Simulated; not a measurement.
**GeH₂+ (doublet): one geometry, many settings at scale of all distances = 2.027**

What do other methods and options give for GeH₂+ (doublet) at this geometry, and how long do they take?

The runs use an electronic-structure code, Gaussian basis; the settings change from run to run.

20 further runs of the same task are left out: 17 that didn't finish, 3 set aside as unsound or not needed.

### 1 What is computed

The geometry derives from a PBE0/def2-TZVP stationary point (not a proven minimum). All distances are scaled together. No spin-orbit coupling is included. The filled d shell of Ge may be among the frozen orbitals whatever the setting's name suggests; the logs give the count.

3 atoms, charge 1, spin multiplicity 2.

Atoms are counted from 1 here; the program's logs count them from 0.

No contacts short enough for the rule that draws bonds.

### 2 CISD/6-31G

in.yaml reads:

```yaml
crystal:
  periodic: [false, false, false]
  atoms:
    - {symbol: Ge, position_ang: [0.000000, -0.041878, 0.000000]}
    - {symbol: H, position_ang: [0.000000, 1.509020, -2.736170]}
    - {symbol: H, position_ang: [0.000000, 1.509020, 2.736170]}
basis:
  gaussian: {orbitals: 6-31G}
total_charge: 1
magnetization: {spin_polarized: false, initial_magnetization: 1}
correlation: {active_space: {ras: {orbitals: [2, 1, 16], electrons: 5, max_holes: 2, max_particles: 2}, fixed_orbitals: true}}
scf: {lower_state_search: light}
```

Run with:

```
$ dft run in.yaml --threads 1 --pin off --events-out ev --progress --plain --max-ram 2393MiB
```

What it wrote:

```text
Functional definition: HF
  name "HF"
  cite "Fock, Z. Phys. 61, 126 (1930) doi:10.1007/BF01340294"
  parent pbe
  exchange = exact_x
  correlation = 0
320 factors; integrals over basis functions are off by at most 6.1e-4 eV
mean field evaluation 1: about -56478.7123 eV, gradient 7.3e0 eV
mean field evaluation 2: about -56478.7157 eV, gradient 7.3e0 eV
mean field evaluation 4: about -56479.4255 eV, gradient 1.6e0 eV
mean field evaluation 8: about -56479.4953 eV, gradient 2.5e-1 eV
mean field evaluation 16: about -56479.4965 eV, gradient 2.3e-3 eV
mean field evaluation 32: about -56480.8519 eV, gradient 6.3e-6 eV
mean field evaluation 64: about -56475.8440 eV, gradient 4.0e-1 eV
mean field evaluation 96: about -56480.8496 eV, gradient 3.7e-1 eV
mean field evaluation 128: about -56480.7787 eV, gradient 1.8e0 eV
mean field -56480.85194015 eV, -2075.6330247041 hartree, gradient 6.3e-6 eV, S^2 0.750000; 10 other end points of the search recorded, 0 dependent functions left out
reference -56480.85194015 eV, -2075.6330247041 hartree; 17, 16 occupied and 16, 17 virtual orbitals, 320 factors
state -56483.92567057 eV, -2075.7459822136 hartree
Total energy: -56483.92567057 eV, -2075.7459822136 hartree
```

Wall time 4.5 s (1 thread of Intel Xeon at 2.50GHz, shared host).

From the report: 1,843 determinants.

### 3 CASCI(9,7)/6-31G

Changes to in.yaml since step 2:

```diff
@@ -10,3 +10,3 @@
 magnetization: {spin_polarized: false, initial_magnetization: 1}
-correlation: {active_space: {ras: {orbitals: [2, 1, 16], electrons: 5, max_holes: 2, max_particles: 2}, fixed_orbitals: true}}
-scf: {lower_state_search: light}
+correlation: {active_space: {window: {electrons: 9, orbitals: 7}, fixed_orbitals: true}}
+output: {forces: true}
```

The command is unchanged.

What it wrote (excerpt; [...] marks lines left out):

```text
Functional definition: HF
  name "HF"
  cite "Fock, Z. Phys. 61, 126 (1930) doi:10.1007/BF01340294"
  parent pbe
[...]
320 factors; integrals over basis functions are off by at most 6.1e-4 eV
[...]
mean field -56480.85194015 eV, -2075.6330247041 hartree, gradient 6.3e-6 eV, S^2 0.750000; 10 other end points of the search recorded, 0 dependent functions left out
reference -56480.85194015 eV, -2075.6330247041 hartree; 17, 16 occupied and 16, 17 virtual orbitals, 320 factors
state -56482.12457416 eV, -2075.6797931414 hartree
[...]
WARN: the results are in doubt because the forces break the atoms' symmetry
Total energy: -56482.12457416 eV, -2075.6797931414 hartree
Atom 0 at     0.000000    -0.041878     0.000000 Å, force    -0.000000    -3.550083    -6.997040 eV/Å
Atom 1 at     0.000000     1.509020    -2.736170 Å, force    -0.000000    -0.207967     1.839558 eV/Å
Atom 2 at     0.000000     1.509020     2.736170 Å, force     0.000000     3.758050     5.157482 eV/Å
Dipole moment:     0.000000     0.266862     0.519620 e Å
In doubt: the forces break the atoms' symmetry
```

It took 5.5 s on 1 thread of Intel Xeon at 2.50GHz, shared host.

From the report: 390 determinants; active occupations 2.00, 2.00, 1.98, 1.63, 1.00, 0.37, 0.02. Mind the lines of doubt at the end of the log.

### 4 NEVPT4(SD)(1,3)/6-31G

Changes to in.yaml since step 3:

```diff
@@ -10,3 +10,2 @@
 magnetization: {spin_polarized: false, initial_magnetization: 1}
-correlation: {active_space: {window: {electrons: 9, orbitals: 7}, fixed_orbitals: true}}
-output: {forces: true}
+correlation: {method: fic_nevpt4_sd, electrons: outside_noble_gas, active_space: {window: {electrons: 1, orbitals: 3}, states: [{multiplicity: 2, weights: [0.5, 0.5, 1]}]}}
```

Same command.

What it wrote (excerpt; [...] marks lines left out):

```text
Functional definition: HF
  name "HF"
  cite "Fock, Z. Phys. 61, 126 (1930) doi:10.1007/BF01340294"
  parent pbe
[...]
496 factors; integrals over basis functions are off by at most 4.7e-8 eV
[...]
mean field -56480.85191166 eV, -2075.6330236572 hartree, gradient 9.1e-7 eV, S^2 0.750000; 10 other end points of the search recorded, 0 dependent functions left out
reference -56479.49659201 eV, -2075.5832165786 hartree; 17, 16 occupied and 16, 17 virtual orbitals, 496 factors
state -56478.97736917 eV, -2075.5641354913 hartree
state -56477.53081344 eV, -2075.5109755488 hartree
state -56477.15373022 eV, -2075.4971179959 hartree
state -56478.97736917 eV, -2075.5641354913 hartree; corrected -56485.11880334 eV, -2075.7898290340 hartree
state -56477.53081344 eV, -2075.5109755488 hartree; corrected -56483.01984094 eV, -2075.7126935887 hartree
state -56477.15373022 eV, -2075.4971179959 hartree; corrected -56483.91272057 eV, -2075.7455063098 hartree
state -56478.19857046 eV, -2075.5355151665 hartree
state -56476.73335625 eV, -2075.4816695375 hartree
state -56476.34752431 eV, -2075.4674904751 hartree
[...]
state -56476.73335625 eV, -2075.4816695375 hartree; corrected -56484.88630211 eV, -2075.7812847716 hartree
state -56476.34752431 eV, -2075.4674904751 hartree; corrected -56493.58378107 eV, -2076.1009112279 hartree
the orbitals are reached from a further start. From the first start the search ends at -56477.70391077 eV, -2075.5173367580 hartree
WARN: the results are in doubt because the series of the state at -56476.73335625 eV, -2075.4816695375 hartree diverges, with the sixth order 1.47 times the fourth; more orbitals belong in the active space
WARN: the results are in doubt because a perturber of the state at -56476.34752431 eV, -2075.4674904751 hartree has the amplitude 1.29; its orbitals belong in the active space
WARN: the results are in doubt because another end's mean lies 0.797 eV lower, and its corrected mean 5.417 eV higher
Total energy: -56489.40788595 eV, -2075.9474499128 hartree
In doubt: the series of the state at -56476.73335625 eV, -2075.4816695375 hartree diverges, with the sixth order 1.47 times the fourth; more orbitals belong in the active space
In doubt: a perturber of the state at -56476.34752431 eV, -2075.4674904751 hartree has the amplitude 1.29; its orbitals belong in the active space
In doubt: another end's mean lies 0.797 eV lower, and its corrected mean 5.417 eV higher
```

Run time: 17 s. Hardware: 1 thread of Intel Xeon at 2.50GHz, shared host.

From the report: 1 determinant; active occupations (of the averaged states) 0.50, 0.25, 0.25. The program marks this result as in doubt; its last lines say why.

### 5 BCCD on ROHF/aug-cc-pVDZ

in.yaml reads:

```yaml
crystal:
  periodic: [false, false, false]
  atoms:
    - {symbol: Ge, position_ang: [0.000000, -0.041878, 0.000000]}
    - {symbol: H, position_ang: [0.000000, 1.509020, -2.736170]}
    - {symbol: H, position_ang: [0.000000, 1.509020, 2.736170]}
basis:
  gaussian: {orbitals: aug-cc-pVDZ}
total_charge: 1
magnetization: {spin_polarized: false, initial_magnetization: 1}
correlation: {method: bccd, electrons: outside_noble_gas}
```

Launched as before.

What it wrote (excerpt; [...] marks lines left out):

```text
Functional definition: HF
  name "HF"
  cite "Fock, Z. Phys. 61, 126 (1930) doi:10.1007/BF01340294"
  parent pbe
[...]
576 factors; integrals over basis functions are off by at most 5.3e-4 eV
[...]
mean field -56489.13159604 eV, -2075.9372964459 hartree, gradient 5.5e-6 eV, S^2 0.750000; 12 other end points of the search recorded, 0 dependent functions left out
[...]
determinant -56489.13159604 eV, -2075.9372964459 hartree, with singles and doubles -56492.77108487 eV, -2076.0710451935 hartree
determinant -56487.78645824 eV, -2075.8878635434 hartree, with singles and doubles -56492.74943266 eV, -2076.0702494895 hartree
determinant -56487.08734841 eV, -2075.8621717312 hartree, with singles and doubles -56492.57825521 eV, -2076.0639588342 hartree
determinant -56485.99199389 eV, -2075.8219181948 hartree, with singles and doubles -56491.35420329 eV, -2076.0189757556 hartree
[...]
determinant -56487.08734841 eV, -2075.8621717312 hartree, with singles and doubles -56492.71171313 eV, -2076.0688633223 hartree
determinant -56487.30487500 eV, -2075.8701656858 hartree, with singles and doubles -56492.76581173 eV, -2076.0708514090 hartree
determinant -56487.30487500 eV, -2075.8701656858 hartree, with singles and doubles -56492.82210021 eV, -2076.0729199727 hartree
unrestricted determinant -56491.45373439 eV, -2076.0226334564 hartree, S^2 1.7211
14 core orbitals not correlated: weight in the atoms' cores, before any rotation towards them, 1.000 or more for the frozen orbitals, at most 0.000 for the correlated occupied ones
reference -56489.13159604 eV, -2075.9372964459 hartree; 3, 2 occupied and 37, 38 virtual orbitals, 576 factors
second order -2.24082180 eV of doubles, -0.00120101 eV of singles
cycle   1  -3.71059916 eV  change   -3.1e-2 eV  update   1.7e-2
[...]
cycle  39  -3.67618972 eV  change   -2.1e-6 eV  update   4.0e-6
WARN: these amplitudes may be one of several solutions (largest doubles amplitude 0.30, level shift 3.07 eV)
Total energy: -56492.80778576 eV, -2076.0723939262 hartree
```

It took 56 s on 1 thread of Intel Xeon at 2.50GHz, shared host.

From the report: correlation -3.6762 eV; largest double amplitude 0.30. The report flags that the cluster equations may have other roots.

### 6 BCCD on UHF/def2-SVPD

in.yaml reads:

```yaml
crystal:
  periodic: [false, false, false]
  atoms:
    - {symbol: Ge, position_ang: [0.000000, -0.041878, 0.000000]}
    - {symbol: H, position_ang: [0.000000, 1.509020, -2.736170]}
    - {symbol: H, position_ang: [0.000000, 1.509020, 2.736170]}
basis:
  gaussian: {orbitals: def2-SVPD}
total_charge: 1
magnetization: {spin_polarized: true, initial_magnetization: 1}
correlation: {method: bccd, electrons: valence}
scf: {lower_state_search: full}
```

Launched as before.

What it wrote (excerpt; [...] marks lines left out):

```text
Functional definition: HF
  name "HF"
  cite "Fock, Z. Phys. 61, 126 (1930) doi:10.1007/BF01340294"
  parent pbe
[...]
526 factors; integrals over basis functions are off by at most 4.3e-4 eV
[...]
mean field -56485.07693951 eV, -2075.7882905668 hartree, gradient 2.5e-9 eV, S^2 1.720460; 30 other end points of the search recorded, 0 dependent functions left out
determinant -56485.07693951 eV, -2075.7882905668 hartree, with singles and doubles -56489.68964474 eV, -2075.9578043574 hartree
determinant -56485.07053512 eV, -2075.7880552099 hartree, with singles and doubles -56489.70345940 eV, -2075.9583120367 hartree
determinant -56485.06879608 eV, -2075.7879913012 hartree, with singles and doubles -56489.65894157 eV, -2075.9566760367 hartree
determinant -56485.05677327 eV, -2075.7875494711 hartree, with singles and doubles -56489.65805938 eV, -2075.9566436166 hartree
[...]
determinant -56485.06879608 eV, -2075.7879913012 hartree, with singles and doubles -56489.66312349 eV, -2075.9568297194 hartree
determinant -56485.05677327 eV, -2075.7875494711 hartree, with singles and doubles -56489.68034128 eV, -2075.9574624615 hartree
determinant -56485.05160707 eV, -2075.7873596166 hartree, with singles and doubles -56489.64481297 eV, -2075.9561568200 hartree
determinant -56484.87959332 eV, -2075.7810382280 hartree, with singles and doubles -56489.49212334 eV, -2075.9505455796 hartree
9 core orbitals not correlated: weight in the atoms' cores, before any rotation towards them, 1.000 or more for the frozen orbitals, at most 0.000 for the correlated occupied ones
reference -56485.07053512 eV, -2075.7880552099 hartree; 8, 7 occupied and 37, 38 virtual orbitals, 526 factors
second order -4.45802065 eV of doubles, -0.00000000 eV of singles
cycle   1  -4.67830345 eV  change    8.6e-3 eV  update   1.4e-2
[...]
cycle  14  -4.66721263 eV  change    3.7e-6 eV  update   8.4e-6
Total energy: -56489.73774775 eV, -2075.9595721105 hartree
```

Run time: 1.8 min. Hardware: 1 thread of Intel Xeon at 2.50GHz, shared host.

From the report: ⟨S²⟩ of the determinant 1.683 (pure doublet: 0.75); correlation -4.6672 eV; largest double amplitude 0.14. The determinant is far from a pure spin state, so its energy mixes those of several spin states (harmless only where they are near-degenerate, as at dissociation).

### 7 CCSDT on UHF/6-31G*

Changes to in.yaml since step 6:

```diff
@@ -7,6 +7,6 @@
 basis:
-  gaussian: {orbitals: def2-SVPD}
+  gaussian: {orbitals: "6-31G*"}
 total_charge: 1
 magnetization: {spin_polarized: true, initial_magnetization: 1}
-correlation: {method: bccd, electrons: valence}
-scf: {lower_state_search: full}
+correlation: {method: ccsdt, electrons: valence}
+scf: {omitted_lower_state_checks: [cluster_reference]}
```

Launched as before.

What it wrote (excerpt; [...] marks lines left out):

```text
Functional definition: HF
  name "HF"
  cite "Fock, Z. Phys. 61, 126 (1930) doi:10.1007/BF01340294"
  parent pbe
[...]
598 factors; integrals over basis functions are off by at most 1.4e-7 eV
[...]
mean field -56484.43021780 eV, -2075.7645239821 hartree, gradient 2.1e-6 eV, S^2 1.720218; 20 other end points of the search recorded, 0 dependent functions left out
9 core orbitals not correlated: weight in the atoms' cores, before any rotation towards them, 1.000 or more for the frozen orbitals, at most 0.000 for the correlated occupied ones
reference -56484.43021780 eV, -2075.7645239821 hartree; 8, 7 occupied and 22, 23 virtual orbitals, 598 factors
second order -5.53959319 eV of doubles, -0.00000000 eV of singles
cycle   1  -5.26933176 eV  change    2.7e-1 eV  update   6.5e-2
[...]
cycle   9  -5.76260075 eV  change   -2.5e-7 eV  update   2.3e-7
WARN: these amplitudes may be one of several solutions (largest doubles amplitude 0.62, level shift 0.00 eV)
Total energy: -56490.19281855 eV, -2075.9762956537 hartree
Checks for a lower state left out: cluster_reference
```

Wall time 84 s (1 thread of Intel Xeon at 2.50GHz, shared host).

From the report: ⟨S²⟩ of the determinant 1.720 (pure doublet: 0.75); correlation -5.7626 eV; T1 0.069; largest double amplitude 0.62. The determinant is far from a pure spin state, so its energy mixes those of several spin states (harmless only where they are near-degenerate, as at dissociation). The report flags that the cluster equations may have other roots.

### 8 All runs side by side

Where basis and cores are those of an earlier FCI/aug-cc-pVDZ run (-56493.0363 eV), and the state is the same kind, the miss against it is given. † marks a result that the program doubts.

```tsv
level	correlated	functions	energy (eV)	from FCI (meV)	time
CISD/6-31G	outside noble gas	33	-56483.9257		4.5 s
CASCI(9,7)/6-31G †		33	-56482.1246		5.5 s
NEVPT4(SD)(1,3)/6-31G (mean of several states) †	outside noble gas	33	-56489.4079		17 s
BCCD on ROHF/aug-cc-pVDZ †	outside noble gas	54	-56492.8078	228.5	56 s
BCCD on UHF/def2-SVPD	valence	54	-56489.7377		1.8 min
CCSDT on UHF/6-31G* †	valence	39	-56490.1928		84 s
```

### 9 Results

| quantity | value |
| --- | --- |
| runs | 6 |
| quickest | CISD/6-31G, 4.5 s |
| slowest | BCCD on UHF/def2-SVPD, 1.8 min |

What this shows: Total energies in different bases, with other cores or another treatment of relativity can't be set against each other. BCCD on UHF/def2-SVPD took 24 times as long as CISD/6-31G; the jobs differ in more than the method.
